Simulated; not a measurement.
# CH4BCl2N: one molecule under many settings, part 2 of 2

Gaussian basis; the settings change from run to run. The steps go on from the part before.

### 7 SVWN5/cc-pVTZ-DK

in.yaml

```yaml
crystal:
  periodic: [false, false, false]
  atoms:
    - {symbol: C, position_ang: [-1.003497, -0.584702, 0.314239]}
    - {symbol: N, position_ang: [0.148161, 0.282485, 0.405806]}
    - {symbol: B, position_ang: [1.114134, 0.530105, -0.552779]}
    - {symbol: Cl, position_ang: [1.071475, -0.238111, -2.138370]}
    - {symbol: Cl, position_ang: [2.431651, 1.647592, -0.184547]}
    - {symbol: H, position_ang: [-1.932462, -0.018859, 0.425939]}
    - {symbol: H, position_ang: [-1.013924, -1.071906, -0.658917]}
    - {symbol: H, position_ang: [-0.974648, -1.358229, 1.086320]}
    - {symbol: H, position_ang: [0.247610, 0.765327, 1.285107]}
basis:
  gaussian: {orbitals: cc-pVTZ-DK}
hamiltonian: {xc: {name: SVWN5}}
output: {forces: true}
```

The run is started by

```
$ dft run in.yaml --threads 4 --pin off --events-out ev --progress --plain --max-ram 10444MiB
```

What it wrote, cut to the lines that bear on the results:

```text
Functional definition: SVWN5
  name "SVWN5"
  cite "Dirac, Proc. Camb. Phil. Soc. 26, 376 (1930) doi:10.1017/S0305004100016108"
  cite "Slater, Phys. Rev. 81, 385 (1951) doi:10.1103/PhysRev.81.385"
  cite "Vosko, Wilk & Nusair, Can. J. Phys. 58, 1200 (1980) doi:10.1139/p80-159"
[...]
1352 factors; their error is unknown
[...]
mean field -28286.98786190 eV, -1039.5276303157 hartree, gradient 5.4e-5 eV, S^2 0.000000; 0 other end points of the search recorded, 0 dependent functions left out
[...]
reference -28286.98789723 eV, -1039.5276316141 hartree; 28, 28 occupied and 186, 186 virtual orbitals, 1352 factors
Total energy: -28286.98789723 eV, -1039.5276316141 hartree
Relativity: scalar
Atom 0 at    -1.003497    -0.584702     0.314239 Å, force     0.445273     0.355772     0.076566 eV/Å
Atom 1 at     0.148161     0.282485     0.405806 Å, force    -0.195004    -0.371667    -0.499567 eV/Å
Atom 2 at     1.114134     0.530105    -0.552779 Å, force     0.054919     0.014637    -0.053089 eV/Å
Atom 3 at     1.071475    -0.238111    -2.138370 Å, force    -0.050240     0.040251     0.167765 eV/Å
Atom 4 at     2.431651     1.647592    -0.184547 Å, force    -0.120207    -0.096757    -0.021894 eV/Å
Atom 5 at    -1.932462    -0.018859     0.425939 Å, force    -0.248372     0.136214     0.025883 eV/Å
Atom 6 at    -1.013924    -1.071906    -0.658917 Å, force     0.039354    -0.132716    -0.332518 eV/Å
Atom 7 at    -0.974648    -1.358229     1.086320 Å, force    -0.001791    -0.207722     0.194073 eV/Å
Atom 8 at     0.247610     0.765327     1.285107 Å, force     0.076068     0.261989     0.442781 eV/Å
Dipole moment:    -0.471552    -0.141911     0.420829 e Å
```

Wall time 1.3 s (4 threads of Arm Neoverse V2, shared host).

Largest force 0.652 eV/Å, dipole 3.11 D.

### 8 PBE-QIDH/aug-pcseg-2

Options: multiplicity 3, a grid of angular degree 47, the search for lower states set to light.

in.yaml: that of step 7 with these lines changed.

```diff
@@ -13,4 +13,5 @@
 basis:
-  gaussian: {orbitals: cc-pVTZ-DK}
-hamiltonian: {xc: {name: SVWN5}}
-output: {forces: true}
+  gaussian: {orbitals: aug-pcseg-2, final_grid: {core_spheres: 20, valence_spheres: 16, degree: 47}}
+magnetization: {spin_polarized: true, initial_magnetization: 2}
+hamiltonian: {xc: {name: PBE-QIDH}}
+scf: {lower_state_search: light}
```

Launched as before.

What it wrote, cut to the lines that bear on the results:

```text
Functional definition: PBE-QIDH
  name "PBE-QIDH"
  cite "Brémond, Sancho-García, Pérez-Jiménez & Adamo, J. Chem. Phys. 141, 031101 (2014) doi:10.1063/1.4890314"
  cite "Perdew, Burke & Ernzerhof, Phys. Rev. Lett. 77, 3865 (1996) doi:10.1103/PhysRevLett.77.3865"
[...]
2046 factors; integrals over basis functions are off by at most 9.9e-4 eV
[...]
mean field -28287.84483114 eV, -1039.5591233546 hartree, gradient 7.8e-6 eV, S^2 2.017746; 2 other end points of the search recorded, 0 dependent functions left out
13 core orbitals not correlated: weight in the atoms' cores, before any rotation towards them, 1.000 or more for the frozen orbitals, at most 0.000 for the correlated occupied ones
reference -28287.84485766 eV, -1039.5591243292 hartree; 16, 14 occupied and 301, 303 virtual orbitals, 2046 factors
second order -25.19598107 eV of doubles, -0.00000000 eV of singles
Total energy: -28296.24351802 eV, -1039.8677694045 hartree
```

Run time: 27 s. Hardware: 4 threads of Arm Neoverse V2, shared host; peak memory 1.8 GiB.

⟨S²⟩ 2.018.

### 9 B97M-V/6-31G*

Set apart from the defaults: a grid of angular degree 11.

in.yaml: that of step 8 with these lines changed.

```diff
@@ -13,5 +13,4 @@
 basis:
-  gaussian: {orbitals: aug-pcseg-2, final_grid: {core_spheres: 20, valence_spheres: 16, degree: 47}}
-magnetization: {spin_polarized: true, initial_magnetization: 2}
-hamiltonian: {xc: {name: PBE-QIDH}}
-scf: {lower_state_search: light}
+  gaussian: {orbitals: "6-31G*", final_grid: {core_spheres: 5, valence_spheres: 4, degree: 11}}
+hamiltonian: {xc: {name: B97M-V}}
+output: {forces: true}
```

The command is unchanged.

What it wrote, cut to the lines that bear on the results:

```text
Functional definition: B97M-V
  name "B97M-V"
  cite "Mardirossian & Head-Gordon, J. Chem. Phys. 142, 074111 (2015) doi:10.1063/1.4907719"
  cite "Becke, J. Chem. Phys. 107, 8554 (1997) doi:10.1063/1.475007"
  cite "Vydrov & Van Voorhis, J. Chem. Phys. 133, 244103 (2010) doi:10.1063/1.3521275"
  # Of w^i u^j: cxij and so on, Table III.
[...]
  gx(w, u) = cx00 + cx01*u + cx02*u^2 + (cx10 + cx11*u)*w
  gss(w, u) = css00 + css02*u^2 + css10*w + (css32*w^3 + css42*w^4)*u^2
  gos(w, u) = cos00 + cos01*u + cos03*u^3 + cos10*w + cos32*w^3*u^2
[...]
      + integral(e_c_pw_mod_opposite_spin*gos(b97_w_opposite, b97_u_opposite)) + vv10(b, c)
1118 factors; their error is unknown
[...]
mean field -28310.09980108 eV, -1040.3769784149 hartree, gradient 7.4e-5 eV, S^2 0.000000; 0 other end points of the search recorded, 0 dependent functions left out
[...]
Total energy: -28310.09989851 eV, -1040.3769819952 hartree
Atom 0 at    -1.003497    -0.584702     0.314239 Å, force    -0.382765    -0.174092     0.240832 eV/Å
Atom 1 at     0.148161     0.282485     0.405806 Å, force     0.060111     0.063340     0.064205 eV/Å
Atom 2 at     1.114134     0.530105    -0.552779 Å, force     0.010345    -0.023312    -0.065457 eV/Å
Atom 3 at     1.071475    -0.238111    -2.138370 Å, force    -0.046250    -0.080130    -0.148605 eV/Å
Atom 4 at     2.431651     1.647592    -0.184547 Å, force     0.092279     0.096182     0.071685 eV/Å
Atom 5 at    -1.932462    -0.018859     0.425939 Å, force     0.084615    -0.009081    -0.100864 eV/Å
Atom 6 at    -1.013924    -1.071906    -0.658917 Å, force     0.149965     0.108664     0.068835 eV/Å
Atom 7 at    -0.974648    -1.358229     1.086320 Å, force     0.040734     0.027276    -0.120560 eV/Å
Atom 8 at     0.247610     0.765327     1.285107 Å, force    -0.009034    -0.008847    -0.010071 eV/Å
Dipole moment:    -0.496129    -0.144043     0.453209 e Å
```

Run time: 1.9 s. Hardware: 4 threads of Arm Neoverse V2, shared host.

Largest force 0.485 eV/Å, dipole 3.30 D.

### 10 SPW92/aug-pcseg-2

This run has charge -1, multiplicity 2, restricted open-shell orbitals, atoms shaken by 0.03 Å, density fitting with def2-universal-jkfit.

in.yaml

```yaml
crystal:
  periodic: [false, false, false]
  atoms:
    - {symbol: C, position_ang: [-1.007395, -0.590009, 0.287592]}
    - {symbol: N, position_ang: [0.078296, 0.282000, 0.367260]}
    - {symbol: B, position_ang: [1.121561, 0.589515, -0.538254]}
    - {symbol: Cl, position_ang: [1.061058, -0.277254, -2.116015]}
    - {symbol: Cl, position_ang: [2.456654, 1.681166, -0.167540]}
    - {symbol: H, position_ang: [-1.905601, -0.018872, 0.464783]}
    - {symbol: H, position_ang: [-1.017390, -1.031169, -0.662200]}
    - {symbol: H, position_ang: [-0.951285, -1.320595, 1.091753]}
    - {symbol: H, position_ang: [0.209457, 0.808895, 1.317845]}
basis:
  gaussian: {orbitals: aug-pcseg-2, fitting: {mean_field: def2-universal-jkfit}}
total_charge: -1
magnetization: {spin_polarized: false, initial_magnetization: 1}
hamiltonian: {xc: {name: SPW92}}
output: {forces: true}
```

Same command.

What it wrote, cut to the lines that bear on the results:

```text
Functional definition: SPW92
  name "SPW92"
  cite "Dirac, Proc. Camb. Phil. Soc. 26, 376 (1930) doi:10.1017/S0305004100016108"
  cite "Slater, Phys. Rev. 81, 385 (1951) doi:10.1103/PhysRev.81.385"
  cite "Perdew & Wang, Phys. Rev. B 45, 13244 (1992) doi:10.1103/PhysRevB.45.13244"
[...]
555 factors; integrals over basis functions are off by at most 9.9e-1 eV
[...]
mean field -28209.02870710 eV, -1036.6626842196 hartree, gradient 2.3e-6 eV, S^2 0.750000; 12 other end points of the search recorded, 0 dependent functions left out
[...]
reference -28209.02874267 eV, -1036.6626855268 hartree; 29, 28 occupied and 301, 302 virtual orbitals, 555 factors
Total energy: -28209.02874267 eV, -1036.6626855268 hartree
Atom 0 at    -1.007395    -0.590009     0.287592 Å, force    -0.045152     0.509442     1.277931 eV/Å
Atom 1 at     0.078296     0.282000     0.367260 Å, force     3.372386     2.754162     1.263522 eV/Å
Atom 2 at     1.121561     0.589515    -0.538254 Å, force    -1.464510    -1.013953     0.382350 eV/Å
Atom 3 at     1.061058    -0.277254    -2.116015 Å, force     0.236474     0.370887     0.300383 eV/Å
Atom 4 at     2.456654     1.681166    -0.167540 Å, force    -0.340802    -0.212098    -0.061262 eV/Å
Atom 5 at    -1.905601    -0.018872     0.464783 Å, force    -0.992724     0.261020     0.010468 eV/Å
Atom 6 at    -1.017390    -1.031169    -0.662200 Å, force    -0.198887    -0.991722    -1.642597 eV/Å
Atom 7 at    -0.951285    -1.320595     1.091753 Å, force    -0.033766    -0.616152     0.204720 eV/Å
Atom 8 at     0.209457     0.808895     1.317845 Å, force    -0.533019    -1.061587    -1.735515 eV/Å
Dipole moment:     2.584023    -0.880477    -2.107572 e Å
```

It took 36 s on 4 threads of Arm Neoverse V2, shared host; peak memory 1 GiB.

Largest force 4.534 eV/Å.

### 11 All runs side by side

```
                level  charge  multiplicity  geometry  functions  energy (eV)   time
      PBEsol/def2-SVP       0             1   relaxed         98   -28241.591  1.1 s
        B3LYP/pcseg-2       0             1   relaxed        214   -28321.357  3.2 s
     wB97M-V/def2-SVP       0             1   relaxed         98   -28304.681  6.5 s
PBE-QIDH/x2c-TZVPPall       0             3   relaxed        233   -28374.455   24 s
       HF/aug-cc-pVTZ       0             1   relaxed        330   -28260.343    6 s
     SVWN5/cc-pVTZ-DK       0             1   relaxed        214   -28286.988  1.3 s
 PBE-QIDH/aug-pcseg-2       0             3   relaxed        330   -28296.244   27 s
        B97M-V/6-31G*       0             1   relaxed         91   -28310.100  1.9 s
    SPW92/aug-pcseg-2      -1             2    shaken        330   -28209.029   36 s
```

### 12 Outcome

The summary covers parts 1 to 2.

```
                                         quantity                    value
                                             runs                        9
                                         quickest   PBEsol/def2-SVP, 1.1 s
                                          slowest  SPW92/aug-pcseg-2, 36 s
spread of total energies, same state and geometry                  79.8 eV
                  dipole, same state and geometry           2.97 to 3.30 D
```

Run time spans a factor of 31, from PBEsol/def2-SVP to SPW92/aug-pcseg-2. The jobs differ in tasks and options as well as level. The totals spread over 80 eV; they can't be compared across methods or bases. Some of these runs are scalar-relativistic and others not, which shifts the totals of all-electron atoms past neon by eV; core potentials, where a basis has them, take the core out of the total altogether. At the PBE0-D4/def2-TZVP geometry and in the same state, runs without warnings or point charges leave forces up to 0.79 eV/Å (PBEsol/def2-SVP). At that geometry and state the dipole changes by 11 % between the lowest and highest value.
